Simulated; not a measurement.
# Ta2N: varying the input

Aim: change settings of a sound input for Ta2N at random, sound and unsound, see how each run ends, and step back from each failure until it runs.

Computed with an electronic-structure code (DFT PBE, scalar-relativistic, plane waves, PAW for the reference; the trials change it, as their inputs show, unless a step's input says otherwise).

3 further runs of the same task are left out: 2 that didn't finish, 1 set aside as unsound or not needed.

**1. The starting structure**

The structure is trigonal, space group P-3m1 (No. 164). Conventional cell: a = 3.113 Å, b = 3.113 Å, c = 4.870 Å, α = 90.00°, β = 90.00°, γ = 120.00°. Ta (site symmetry 3m) is surrounded by 3 N at 2.18 Å. Around N (site symmetry -3m) lie 6 Ta at 2.18 Å.

Structure file:

```
Ta N
1.0
     3.11286    0.00000    0.00000
    -1.55643    2.69582    0.00000
     0.00000    0.00000    4.86984
Ta N
2 1
Direct
  0.66667 0.33333 0.74529
  0.33333 0.66667 0.25471
  0.00000 0.00000 0.00000
```

The structure comes from the Materials Project (structure only); it is used as listed.

**2. The reference input**

Input file input.yaml:

```yaml
crystal:
  lattice:
    - [3.112861506, 0.0, 0.0]
    - [-1.556430753, 2.6958171426, 0.0]
    - [0.0, 0.0, 4.869841]
  atoms:
    - { symbol: Ta, position: [0.66666667, 0.33333333, 0.745289] }
    - { symbol: Ta, position: [0.33333333, 0.66666667, 0.254711] }
    - { symbol: "N", position: [0.0, 0.0, 0.0] }
basis:
  ecutwfc: 420
kpoints:
  mp_grid: { grid: [6, 6, 4] }
hamiltonian:
  xc: pbe
scf:
  occupations: { method: gaussian, width: 0.1 }
output:
  forces: true
  stress: true
  eigenvalues: true
```

It was run beforehand and gave: -6750.3012 eV/atom at zero smearing, pressure -1.19 GPa, largest force 0.278 eV/Å, no gap on the mesh, in 6 SCF cycles and 2.4 s.

These settings were drawn at random to show what each does; none of the numbers is a converged property of the crystal. Energies are extrapolated to zero smearing. Many trials also carry a cap on SCF cycles, which stays when other changes are undone.

**3. Trial 1**

Input file input.yaml:

```yaml
crystal:
  lattice:
    - [3.112861506, 0.0, 0.0]
    - [-1.556430753, 2.6958171426, 0.0]
    - [0.0, 0.0, 4.869841]
  atoms:
    - { symbol: Ta, position: [0.6666666667, 0.3333333333, 0.745289], spin: 0.5 }
    - { symbol: Ta, position: [0.3333333333, 0.6666666667, 0.254711], spin: -0.5 }
    - { symbol: "N", position: [0.0, 0.0, 0.0] }
basis:
  ecutwfc: 420
  ecutrho_ratio: 3
kpoints:
  mp_grid: { grid: [2, 6, 2] }
hamiltonian:
  xc: pbe
scf:
  occupations: { method: fermi_dirac, width: 0.01 }
  self_checks: high
output:
  forces: true
  stress: true
  eigenvalues: true
  populations: true
magnetization:
  spin_polarized: true
```

Command:

```
> dft run input.yaml --threads 1 --pin off --max-ram 1331MiB --backend cpu --events-out ev --progress --plain --runs-dir out
```

Standard output, shortened:

```text
Warning: basis.ecutrho_ratio = 3 (ecutrho = 1260 eV) is below the records' recommended 1680 eV
Warning: crystal.symmetry: narrowed to the stabiliser of the k-point mesh — unitary ops 6 → 2; excluded 4 operations that carry a point of the 2×6×2 mesh (shift [0, 0, 0]) off the mesh (the run samples exactly the mesh kpoints.mp_grid names, as under crystal.symmetry.detect: false, and [...]
settings of this run that can trade accuracy for cost: basis.ecutrho_ratio < 4. Do not mix this run's numbers with those of runs without the same settings; the input reference describes each key
Warning: RAYON_NUM_THREADS=1 ignored (pool sized by the plan → 1); use --threads N
[...]
Pseudopotentials: kind: paw
Pseudopotential: Ta, paw, valence charge 13, recommended cutoff 420 eV (normal), Ta.paw
Pseudopotential: N, paw, valence charge 5, recommended cutoff 420 eV (normal), N.paw
Functional definition: PBE
[...]
Crystal: 3 atoms, lattice volume = 40.866 Å³
Basis set: ecut = 420 eV, 797 PW (Γ), exchange–correlation on 40×40×64 points (8 copies of the dense FFT grid, shifted against one another)
Bands: 20, of which v1, the nominal top of the filled ones, is band 16 counted from 1 (15 counted from 0)
Symmetry: 2 space group operations
k-points: 12 of 24 (time reversal used)
[...]
Starting moments: Σ|m| = 1 μB on 2 of 3 sites
[...]
SCF iter   1: F=—  HF=-20251.794147 eV  |F-HF|=—  |Δ(HF+E_count)|=         —  Δρ=3.00e-2 (↑3.00e-2 ↓3.00e-2)  dr2=3.31e0  dr2_m=4.92e-2  M=-0.000 μB ∫|m|=0.159 μB  β_m=0.30  ethr=3.10e-3  ⟨swp⟩=6.0  Hψ=2026  notcnv=0
[...]
spin=Collinear: Kerker preconditioning applied to the charge; magnetization (m = ρ↑ − ρ↓) channel mixes plain (no charge-response kernel on spin).
[...]
SCF iter  18: F=-20250.810434 eV  HF=-20250.810434 eV  |F-HF|=0.00e0  |Δ(HF+E_count)|=  1.46e-11  Δρ=7.71e-8 (↑7.71e-8 ↓7.47e-8)  dr2=1.25e-11  dr2_m=1.29e-12  M=0.074 μB ∫|m|=0.082 μB  ethr=1.00e-12  ⟨swp⟩=3.7  Hψ=1367  notcnv=0
[...]
SCF converged after 18 iterations
Magnetization: 0.0739 μB (15.5370 up, 15.4630 down)
Absolute magnetization: 0.0825 μB (∫|ρ↑−ρ↓|, with the PAW one-centre terms)
Spin contamination: 0.0000 ħ² per cell (⟨S²⟩ above its minimum at these occupations)
Per-site moments (μB) at R_I (Å): [(0.018407337922306175, 0.9007781886800433), (0.018407371393552176, 0.9007781886800433), (-0.0018390933808606826, 0.9007781886800433)]
Free energy (F): -20250.810434 eV
[...]
E sigma→0 (E₀):  -20250.810252 eV
Entropy (-TS):   -0.000364 eV (-0.121 meV/atom)
Fermi energy:    19.457377 eV
[...]
--- Forces (eV/Å), atoms counted from 1 ---
  atom   1  Ta     0.00000000    -0.33285163    -0.44192612
  atom   2  Ta     0.00000000     0.33285116     0.44192480
  atom   3  N      0.00000000     0.00000040    -0.00000255
[...]
--- Stress (GPa, compression-positive) ---
       -7.418243       0.000000       0.000000
        0.000000      -1.362272      -1.803163
        0.000000      -1.803163       8.733610
  P = ⅓ Tr σ = -0.0156 GPa (-0.156 kbar)
--- Band table (eV; the first three rows and the last of 24) ---
[... band rows left out ...]
[...]
--- Löwdin populations: 3 sites ---
  site symbol       q [e]    m [muB]
     0     Ta     12.4880     0.0387
     1     Ta     12.4880     0.0387
     2      N      5.7615    -0.0038
  spilling = 0.008468 (of n_electrons = 31.000000)
settings of this run that can trade accuracy for cost: basis.ecutrho_ratio < 4. Do not mix this run's numbers with those of runs without the same settings; the input reference describes each key
```

Run time: 8.9 s. Hardware: 1 thread of an x86-64 CPU, shared host; peak memory 0.34 GiB.

The run converges in 18 SCF iterations on 12 irreducible k-points: energy 31.1 meV per atom above the reference, pressure -0.02 GPa, largest force 0.553 eV/Å, no gap on the mesh, cell moment 0.07 μB. It warns that the density cutoff lies under the recommended one; that the count of filled bands differs between k-points; that the starting moments were lost; that the mesh lowers the symmetry.

**4. Trial 2**

Input file input.yaml:

```yaml
crystal:
  lattice:
    - [3.112861506, 0.0, 0.0]
    - [-1.556430753, 2.6958171426, 0.0]
    - [0.0, 0.0, 4.869841]
  atoms:
    - { symbol: Ta, position: [0.6666666667, 0.3333333333, 0.745289] }
    - { symbol: Ta, position: [0.3333333333, 0.6666666667, 0.254711] }
    - { symbol: "N", position: [0.0, 0.0, 0.0] }
basis:
  ecutwfc: 650
kpoints:
  mp_grid: { grid: [6, 6, 4] }
hamiltonian:
  xc: pbe
  hubbard: { sites: [{ species: "N", l: p, u_eff: 3.0, u: 4.0 }] }
scf:
  occupations: { method: gaussian, width: 0.1 }
  max_iter: 55
output:
  forces: true
  stress: true
  eigenvalues: true
```

Command:

```
> dft run input.yaml --threads 1 --pin off --max-ram 1331MiB --backend cpu --events-out ev --progress --plain --runs-dir out
```

Standard output:

```text
Error: inconsistent input (hamiltonian.hubbard.sites[].u_eff, hamiltonian.hubbard.sites[].u, hamiltonian.hubbard.sites[].exx): hamiltonian.hubbard: set exactly one of `u_eff:` (Dudarev), `u:`/`j:` (Liechtenstein), or `exx:` (on-site exact exchange) on an entry
```

Wall time 0.28 s (1 thread, shared host); peak memory 0.09 GiB.

The program refuses the input.

**5. Trial 2, with the Hubbard term set back**

input.yaml, as its differences from that of step 4:

```diff
@@ -15,3 +15,2 @@
   xc: pbe
-  hubbard: { sites: [{ species: "N", l: p, u_eff: 3.0, u: 4.0 }] }
 scf:
```

Command:

```
> dft run input.yaml --threads 1 --pin off --max-ram 1331MiB --backend cpu --events-out ev --progress --plain --runs-dir out
```

Standard output, shortened:

```text
[...]
SCF converged after 6 iterations
Free energy (F): -20250.913447 eV
[...]
E sigma→0 (E₀):  -20250.910347 eV
Entropy (-TS):   -0.006200 eV (-2.067 meV/atom)
Fermi energy:    19.678673 eV
[...]
--- Forces (eV/Å), atoms counted from 1 ---
  atom   1  Ta     0.00000000    -0.00000000     0.27833670
  atom   2  Ta    -0.00000000     0.00000000    -0.27833670
  atom   3  N      0.00000000     0.00000000     0.00000000
[...]
--- Stress (GPa, compression-positive) ---
       -1.400398      -0.000000       0.000000
       -0.000000      -1.400398      -0.000000
        0.000000      -0.000000      -0.789929
  P = ⅓ Tr σ = -1.1969 GPa (-11.969 kbar)
--- Band table (eV; the first three rows and the last of 24) ---
  k-point 0: bands = ["-49.0114", "-48.9345", "-16.0492", "-15.3294", "-15.3294", "-15.2046", "-15.2046", "-15.0907", "2.1741", "11.2058", "13.5516", "13.5516", "14.6214", "18.9454", "19.3678", "19.3678", "19.8530", "19.8773", "19.8773", "20.7490"]
[...]
```

It took 4 s on 1 thread of an x86-64 CPU, shared host; peak memory 0.36 GiB.

The run converges in 6 SCF iterations on 24 irreducible k-points: energy 2.26 meV per atom below the reference, pressure -1.20 GPa, largest force 0.278 eV/Å, no gap on the mesh.

**6. Trial 3**

Input file input.yaml:

```yaml
crystal:
  lattice:
    - [3.112861506, 0.0, 0.0]
    - [-1.556430753, 2.6958171426, 0.0]
    - [0.0, 0.0, 4.869841]
  atoms:
    - { symbol: Ta, position: [0.6666666667, 0.3333333333, 0.745289] }
    - { symbol: Ta, position: [0.3333333333, 0.6666666667, 0.254711] }
    - { symbol: "N", position: [0.0, 0.0, 0.0] }
basis:
  ecutwfc: 420
kpoints:
  mp_grid: { grid: [6, 6, 4] }
hamiltonian:
  xc: pbe
scf:
  occupations: { method: gaussian, width: 0.1 }
  algorithm: damped
  max_iter: 100
output:
  forces: true
  stress: true
  eigenvalues: true
```

Command:

```
> dft run input.yaml --threads 1 --pin off --max-ram 1331MiB --backend cpu --events-out ev --progress --plain --runs-dir out
```

Standard output:

```text
Error: YAML parse error: error: line 18 column 14: unknown variant `damped`, expected one of auto, density_mixing, direct_min
  --> <input>:18:14
   |
16 | scf:
17 |   occupations: { method: gaussian, width: 0.1 }
18 |   algorithm: damped
   |              ^ unknown variant `damped`, expected one of auto, density_mixing, direct_min
19 |   max_iter: 100
20 | output:
   |
```

Run time: 0.02 s. Hardware: 1 thread, shared host; peak memory 0.05 GiB.

The program refuses the input.

**7. Trial 3, with the solver set back**

input.yaml, as its differences from that of step 6:

```diff
@@ -17,3 +17,2 @@
   occupations: { method: gaussian, width: 0.1 }
-  algorithm: damped
   max_iter: 100
```

Command:

```
> dft run input.yaml --threads 1 --pin off --max-ram 1331MiB --backend cpu --events-out ev --progress --plain --runs-dir out
```

Standard output, shortened:

```text
Warning: RAYON_NUM_THREADS=1 ignored (pool sized by the plan → 1); use --threads N
[...]
Pseudopotentials: kind: paw
Pseudopotential: Ta, paw, valence charge 13, recommended cutoff 420 eV (normal), Ta.paw
Pseudopotential: N, paw, valence charge 5, recommended cutoff 420 eV (normal), N.paw
Functional definition: PBE
[...]
Crystal: 3 atoms, lattice volume = 40.866 Å³
Basis set: ecut = 420 eV, 797 PW (Γ), exchange–correlation on 48×48×72 points (8 copies of the dense FFT grid, shifted against one another)
Bands: 20, of which v1, the nominal top of the filled ones, is band 16 counted from 1 (15 counted from 0)
Symmetry: 12 space group operations
Space group: P-3m1 (ITA 164), of the structure as read, at distance tolerance 3.4e-5 Å
k-points: 24 of 144
[...]
SCF iter   1: F=—  HF=-20250.908527 eV  |F-HF|=—  |Δ(HF+E_count)|=         —  Δρ=5.16e-3  dr2=1.06e-2  ethr=1.77e-3  ⟨swp⟩=5.1  Hψ=2161  notcnv=0
[...]
SCF iter   6: F=-20250.906682 eV  HF=-20250.906682 eV  |F-HF|=3.67e-10  |Δ(HF+E_count)|=   1.34e-7  Δρ=5.43e-6  dr2=4.91e-9  ethr=3.23e-10  ⟨swp⟩=6.0  Hψ=2021  notcnv=0
[...]
SCF converged after 6 iterations
Free energy (F): -20250.906682 eV
[...]
E sigma→0 (E₀):  -20250.903582 eV
Entropy (-TS):   -0.006200 eV (-2.067 meV/atom)
Fermi energy:    19.678752 eV
[...]
--- Forces (eV/Å), atoms counted from 1 ---
  atom   1  Ta     0.00000000    -0.00000000     0.27821198
  atom   2  Ta     0.00000000     0.00000000    -0.27821198
  atom   3  N     -0.00000000     0.00000000     0.00000000
[...]
--- Stress (GPa, compression-positive) ---
       -1.398325       0.000000       0.000000
       -0.000000      -1.398325      -0.000000
        0.000000      -0.000000      -0.786965
  P = ⅓ Tr σ = -1.1945 GPa (-11.945 kbar)
--- Band table (eV; the first three rows and the last of 24) ---
  k-point 0: bands = ["-49.0111", "-48.9343", "-16.0492", "-15.3294", "-15.3294", "-15.2045", "-15.2045", "-15.0907", "2.1733", "11.2058", "13.5517", "13.5517", "14.6212", "18.9454", "19.3678", "19.3678", "19.8533", "19.8773", "19.8773", "20.7491"]
[...]
```

Run time: 2.4 s. Hardware: 1 thread of an x86-64 CPU, shared host; peak memory 0.32 GiB.

The run converges in 6 SCF iterations on 24 irreducible k-points: the reference's energy to 0.01 meV per atom, pressure -1.19 GPa, largest force 0.278 eV/Å, no gap on the mesh.

(Continued in part 2 of 2.)
